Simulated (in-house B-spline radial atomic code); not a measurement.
# Pu⁵⁶⁺: excited configurations

Aim: the energies of several excited configurations of Pu⁵⁶⁺ above a reference configuration, each from its own self-consistent run.

Method: Dirac-Hartree-Fock, average of configuration, Fermi nucleus, basis-set limit. Code: in-house B-spline radial atomic code version 1.

## Step 1: Starting point

- element: plutonium (Z = 94)
- charge: +56
- electrons: 38
- configuration: [Kr] 4d2
- Hamiltonian: Dirac-Coulomb
- nucleus: Fermi, rms radius 5.895 fm

Outer shells as boxes (Hund's rule):

[Kr] 4d2
```
[Kr] core
4d [↑ ][↑ ][  ][  ][  ]
```

The boxes draw the filling by Hund's rule, which heavy ions in jj coupling don't follow; these runs average over all states of the configuration.

Input settings:

```ini
Z = 94
electrons = 38.0
configuration = [Kr] 4d2
hamiltonian = dirac
method = hf
spin_polarised = False
nucleus = fermi
rms_radius = 5.8948
mass_number = 244
atomic_mass = 244.064204401
speed_of_light = 137.035999084
```

The reference is known from an earlier run: -27224.134344 hartree in all. Up to eight levels, counted from the top:

| orbital | occupation | energy (eV) | <r> (bohr) |
| --- | --- | --- | --- |
| 3p3/2 | 4 | -7593.65 | 0.1493 |
| 3d3/2 | 4 | -7024.29 | 0.1287 |
| 3d5/2 | 6 | -6817.53 | 0.1339 |
| 4s1/2 | 2 | -4208.44 | 0.2839 |
| 4p1/2 | 2 | -4031.67 | 0.2791 |
| 4p3/2 | 4 | -3691.44 | 0.3048 |
| 4d3/2 | 0.8 | -3450.83 | 0.2914 |
| 4d5/2 | 1.2 | -3382.66 | 0.2984 |

## Step 2: [Kr] 4d1 7s1

Changes to the settings of step 1:

```diff
@@ -2,3 +2,3 @@
 electrons = 38.0
-configuration = [Kr] 4d2
+configuration = [Kr] 4d1 7s1
 hamiltonian = dirac
```

The program writes no log. Results of the run, from its result record (rounded, main fields):

```text
{
  "status": "converged",
  "iterations": 8,
  "energy [hartree]": {"total": -27140.0003588, "kinetic": 34129.8893884, "nuclear": -65866.2778051, "coulomb": 4951.97231819, "exact_exchange": -355.584260324},
  "breit [hartree]": {"gaunt": 43.72573, "retardation": -4.487593, "frequency_dependence": -1.123527},
  "qed [hartree]": {"self_energy": 37.26851, "uehling": -9.599339, "wichmann_kroll": 0.5238967},
  "total_with_corrections [hartree]": -27073.656194,
  "orbitals [hartree, bohr; first row names the columns]": [
    ["name", "occ", "eps", "<r>"],
    ["1s1/2", 2.0, -4626.112, 0.013227],
    ["2s1/2", 2.0, -972.96329, 0.054619],
    ["2p1/2", 2.0, -942.25943, 0.044146],
    ["2p3/2", 4.0, -785.24601, 0.05457],
    ["3s1/2", 2.0, -332.98777, 0.14041],
    ["3p1/2", 2.0, -319.38376, 0.13168],
    ["3p3/2", 4.0, -281.40333, 0.14917],
    ["3d3/2", 4.0, -260.55244, 0.12858],
    ["3d5/2", 6.0, -252.93297, 0.13374],
    ["4s1/2", 2.0, -156.39057, 0.28297],
    ["4p1/2", 2.0, -149.87015, 0.27813],
    ["4p3/2", 4.0, -137.26752, 0.30369],
    ["4d3/2", 0.4, -128.57762, 0.28998],
    ["4d5/2", 0.6, -126.04713, 0.29695],
    ["7s1/2", 1.0, -41.14399, 1.0409]
  ],
  "sum_r [bohr^k]": {"-1": 700.8831, "1": 6.571811, "2": 2.499646},
  "energy_minus_base [hartree]": 84.1339856,
  "energy_minus_base_with_corrections [hartree]": 84.0889743
}
```

It took 0.56 s on 1 thread, shared host.

energy_minus_base is the energy less that of the reference run.

## Step 3: Configuration [Ar] 3d10 4s2 4p5 4d2 7p1

Changes to the settings of step 2:

```diff
@@ -2,3 +2,3 @@
 electrons = 38.0
-configuration = [Kr] 4d1 7s1
+configuration = [Ar] 3d10 4s2 4p5 4d2 7p1
 hamiltonian = dirac
```

From the record:

```text
{
  "status": "converged",
  "iterations": 8,
  "energy [hartree]": {"total": -27123.360635, "kinetic": 34093.5560675, "nuclear": -65812.3474955, "coulomb": 4947.90101657, "exact_exchange": -352.470223591},
  "breit [hartree]": {"gaunt": 43.61245, "retardation": -4.474374, "frequency_dependence": -1.115981},
  "qed [hartree]": {"self_energy": 37.22028, "uehling": -9.590042, "wichmann_kroll": 0.5233696},
  "total_with_corrections [hartree]": -27057.1484914,
  "orbitals [hartree, bohr; first row names the columns]": [
    ["name", "occ", "eps", "<r>"],
    ["1s1/2", 2.0, -4626.461, 0.013226],
    ["2s1/2", 2.0, -972.98446, 0.054617],
    ["2p1/2", 2.0, -942.32217, 0.044146],
    ["2p3/2", 4.0, -785.2681, 0.054571],
    ["3s1/2", 2.0, -332.96607, 0.14043],
    ["3p1/2", 2.0, -319.35022, 0.13181],
    ["3p3/2", 4.0, -281.37953, 0.14936],
    ["3d3/2", 4.0, -260.56334, 0.12858],
    ["3d5/2", 6.0, -252.94591, 0.13375],
    ["4s1/2", 2.0, -156.22727, 0.28302],
    ["4p1/2", 1.6667, -149.95187, 0.278],
    ["4p3/2", 3.3333, -137.3636, 0.30347],
    ["4d3/2", 0.8, -128.5023, 0.29004],
    ["4d5/2", 1.2, -125.97495, 0.29698],
    ["7p1/2", 0.33333, -40.188711, 1.0487],
    ["7p3/2", 0.66667, -38.432371, 1.0974]
  ],
  "sum_r [bohr^k]": {"-1": 700.3092, "1": 6.611505, "2": 2.59889},
  "energy_minus_base [hartree]": 100.773709,
  "energy_minus_base_with_corrections [hartree]": 100.596677
}
```

Wall time 0.65 s (1 thread, shared host).

## Step 4: [Ar] 3d9 4s2 4p6 4d2 8d1

Changes to the settings of step 3:

```diff
@@ -2,3 +2,3 @@
 electrons = 38.0
-configuration = [Ar] 3d10 4s2 4p5 4d2 7p1
+configuration = [Ar] 3d9 4s2 4p6 4d2 8d1
 hamiltonian = dirac
```

From the record:

```text
{
  "status": "converged",
  "iterations": 8,
  "energy [hartree]": {"total": -26998.6616794, "kinetic": 33984.9368973, "nuclear": -65485.9182712, "coulomb": 4848.65674342, "exact_exchange": -346.337049007},
  "breit [hartree]": {"gaunt": 43.4572, "retardation": -4.460428, "frequency_dependence": -1.124185},
  "qed [hartree]": {"self_energy": 37.25892, "uehling": -9.596801, "wichmann_kroll": 0.5237797},
  "total_with_corrections [hartree]": -26932.5667467,
  "orbitals [hartree, bohr; first row names the columns]": [
    ["name", "occ", "eps", "<r>"],
    ["1s1/2", 2.0, -4630.1454, 0.013227],
    ["2s1/2", 2.0, -976.82709, 0.054601],
    ["2p1/2", 2.0, -946.1855, 0.04413],
    ["2p3/2", 4.0, -789.08765, 0.054539],
    ["3s1/2", 2.0, -335.46398, 0.14006],
    ["3p1/2", 2.0, -321.94012, 0.13129],
    ["3p3/2", 4.0, -283.7088, 0.14869],
    ["3d3/2", 3.6, -263.4291, 0.12798],
    ["3d5/2", 5.4, -255.73921, 0.13309],
    ["4s1/2", 2.0, -157.53407, 0.28184],
    ["4p1/2", 2.0, -151.09435, 0.27683],
    ["4p3/2", 4.0, -138.35011, 0.30226],
    ["4d3/2", 0.8, -129.64917, 0.28832],
    ["4d5/2", 1.2, -127.0808, 0.29529],
    ["8d3/2", 0.4, -27.971314, 1.4777],
    ["8d5/2", 0.6, -27.722303, 1.4914]
  ],
  "sum_r [bohr^k]": {"-1": 696.8367, "1": 7.15625, "2": 3.832754},
  "energy_minus_base [hartree]": 225.472665,
  "energy_minus_base_with_corrections [hartree]": 225.178422
}
```

Wall time 0.68 s (1 thread, shared host).

## Step 5: Run with [Ar] 3d10 4s2 4p5 4d2 7s1

Changes to the settings of step 4:

```diff
@@ -2,3 +2,3 @@
 electrons = 38.0
-configuration = [Ar] 3d9 4s2 4p6 4d2 8d1
+configuration = [Ar] 3d10 4s2 4p5 4d2 7s1
 hamiltonian = dirac
```

From the record:

```text
{
  "status": "converged",
  "iterations": 8,
  "energy [hartree]": {"total": -27125.4841785, "kinetic": 34099.1925749, "nuclear": -65821.1815906, "coulomb": 4949.00200171, "exact_exchange": -352.497164535},
  "breit [hartree]": {"gaunt": 43.60642, "retardation": -4.472645, "frequency_dependence": -1.114172},
  "qed [hartree]": {"self_energy": 37.2415, "uehling": -9.596256, "wichmann_kroll": 0.5236798},
  "total_with_corrections [hartree]": -27059.2591889,
  "orbitals [hartree, bohr; first row names the columns]": [
    ["name", "occ", "eps", "<r>"],
    ["1s1/2", 2.0, -4626.4407, 0.013226],
    ["2s1/2", 2.0, -972.96672, 0.054616],
    ["2p1/2", 2.0, -942.29573, 0.044146],
    ["2p3/2", 4.0, -785.2409, 0.054571],
    ["3s1/2", 2.0, -332.94292, 0.14043],
    ["3p1/2", 2.0, -319.31751, 0.13181],
    ["3p3/2", 4.0, -281.34667, 0.14936],
    ["3d3/2", 4.0, -260.53216, 0.12858],
    ["3d5/2", 6.0, -252.91455, 0.13374],
    ["4s1/2", 2.0, -156.20343, 0.28299],
    ["4p1/2", 1.6667, -149.91805, 0.27801],
    ["4p3/2", 3.3333, -137.33009, 0.30349],
    ["4d3/2", 0.8, -128.47004, 0.29005],
    ["4d5/2", 1.2, -125.94273, 0.29698],
    ["7s1/2", 1.0, -41.141373, 1.0409]
  ],
  "sum_r [bohr^k]": {"-1": 700.4033, "1": 6.57124, "2": 2.500046},
  "energy_minus_base [hartree]": 98.6501659,
  "energy_minus_base_with_corrections [hartree]": 98.4859794
}
```

It took 0.6 s on 1 thread, shared host.

## Step 6: [Kr] 4d1 8p1

Changes to the settings of step 5:

```diff
@@ -2,3 +2,3 @@
 electrons = 38.0
-configuration = [Ar] 3d10 4s2 4p5 4d2 7s1
+configuration = [Kr] 4d1 8p1
 hamiltonian = dirac
```

From the record:

```text
{
  "status": "converged",
  "iterations": 8,
  "energy [hartree]": {"total": -27128.0932696, "kinetic": 34113.5112201, "nuclear": -65826.5430388, "coulomb": 4940.42257032, "exact_exchange": -355.484021214},
  "breit [hartree]": {"gaunt": 43.71995, "retardation": -4.48731, "frequency_dependence": -1.124884},
  "qed [hartree]": {"self_energy": 37.24617, "uehling": -9.593053, "wichmann_kroll": 0.5235802},
  "total_with_corrections [hartree]": -27061.772361,
  "orbitals [hartree, bohr; first row names the columns]": [
    ["name", "occ", "eps", "<r>"],
    ["1s1/2", 2.0, -4626.4551, 0.013227],
    ["2s1/2", 2.0, -973.28324, 0.054619],
    ["2p1/2", 2.0, -942.59144, 0.044146],
    ["2p3/2", 4.0, -785.57468, 0.05457],
    ["3s1/2", 2.0, -333.29049, 0.14041],
    ["3p1/2", 2.0, -319.69724, 0.13167],
    ["3p3/2", 4.0, -281.7134, 0.14916],
    ["3d3/2", 4.0, -260.86598, 0.12857],
    ["3d5/2", 6.0, -253.24555, 0.13373],
    ["4s1/2", 2.0, -156.66738, 0.28297],
    ["4p1/2", 2.0, -150.15716, 0.27809],
    ["4p3/2", 4.0, -137.55015, 0.30363],
    ["4d3/2", 0.4, -128.86278, 0.28993],
    ["4d5/2", 0.6, -126.33108, 0.29689],
    ["8p1/2", 0.33333, -29.994636, 1.4098],
    ["8p3/2", 0.66667, -28.857716, 1.466]
  ],
  "sum_r [bohr^k]": {"-1": 700.4602, "1": 6.977706, "2": 3.630101},
  "energy_minus_base [hartree]": 96.0410749,
  "energy_minus_base_with_corrections [hartree]": 95.9728073
}
```

It took 0.63 s on 1 thread, shared host.

## Step 7: Energies above the reference

| net move | configuration | energy above the reference (eV) | with Breit, QED, recoil (eV) | largest <r> (bohr) |
| --- | --- | --- | --- | --- |
| 4d → 7s | [Kr] 4d1 7s1 | 2289.40 | 2288.18 | 1.04 |
| 4d → 8p | [Kr] 4d1 8p1 | 2613.41 | 2611.55 | 1.47 |
| 4p → 7s | [Ar] 3d10 4s2 4p5 4d2 7s1 | 2684.41 | 2679.94 | 1.04 |
| 4p → 7p | [Ar] 3d10 4s2 4p5 4d2 7p1 | 2742.19 | 2737.38 | 1.10 |
| 3d → 8d | [Ar] 3d9 4s2 4p6 4d2 8d1 | 6135.42 | 6127.42 | 1.49 |

Quantum defects of the promoted electron, δ = n − ζ/√(−2ε) with ζ = 57 and ε its orbital energy in hartree:

| promotion | δ |
| --- | --- |
| 4d → 7s | 0.716 |
| 4d → 8p | 0.546 |
| 4p → 7s | 0.716 |
| 4p → 7p | 0.547 |
| 3d → 8d | 0.359 |

**Reading.** At the bottom stands 4d → 7s (2289.40 eV), at the top 3d → 8d (6135.42 eV). Koopmans' estimate of the ionisation threshold is 3382.66 eV; 1 configuration exceeds it by over 2 % and could autoionise. Of those tabulated, the defect is largest for 7s (0.72) and least for 8d (0.36). Two partly filled shells share a symmetry and can mix in the average, which may lower the energy, for: 4p → 7p; 3d → 8d. These are averages over configurations, without correlation, not spectroscopic levels.
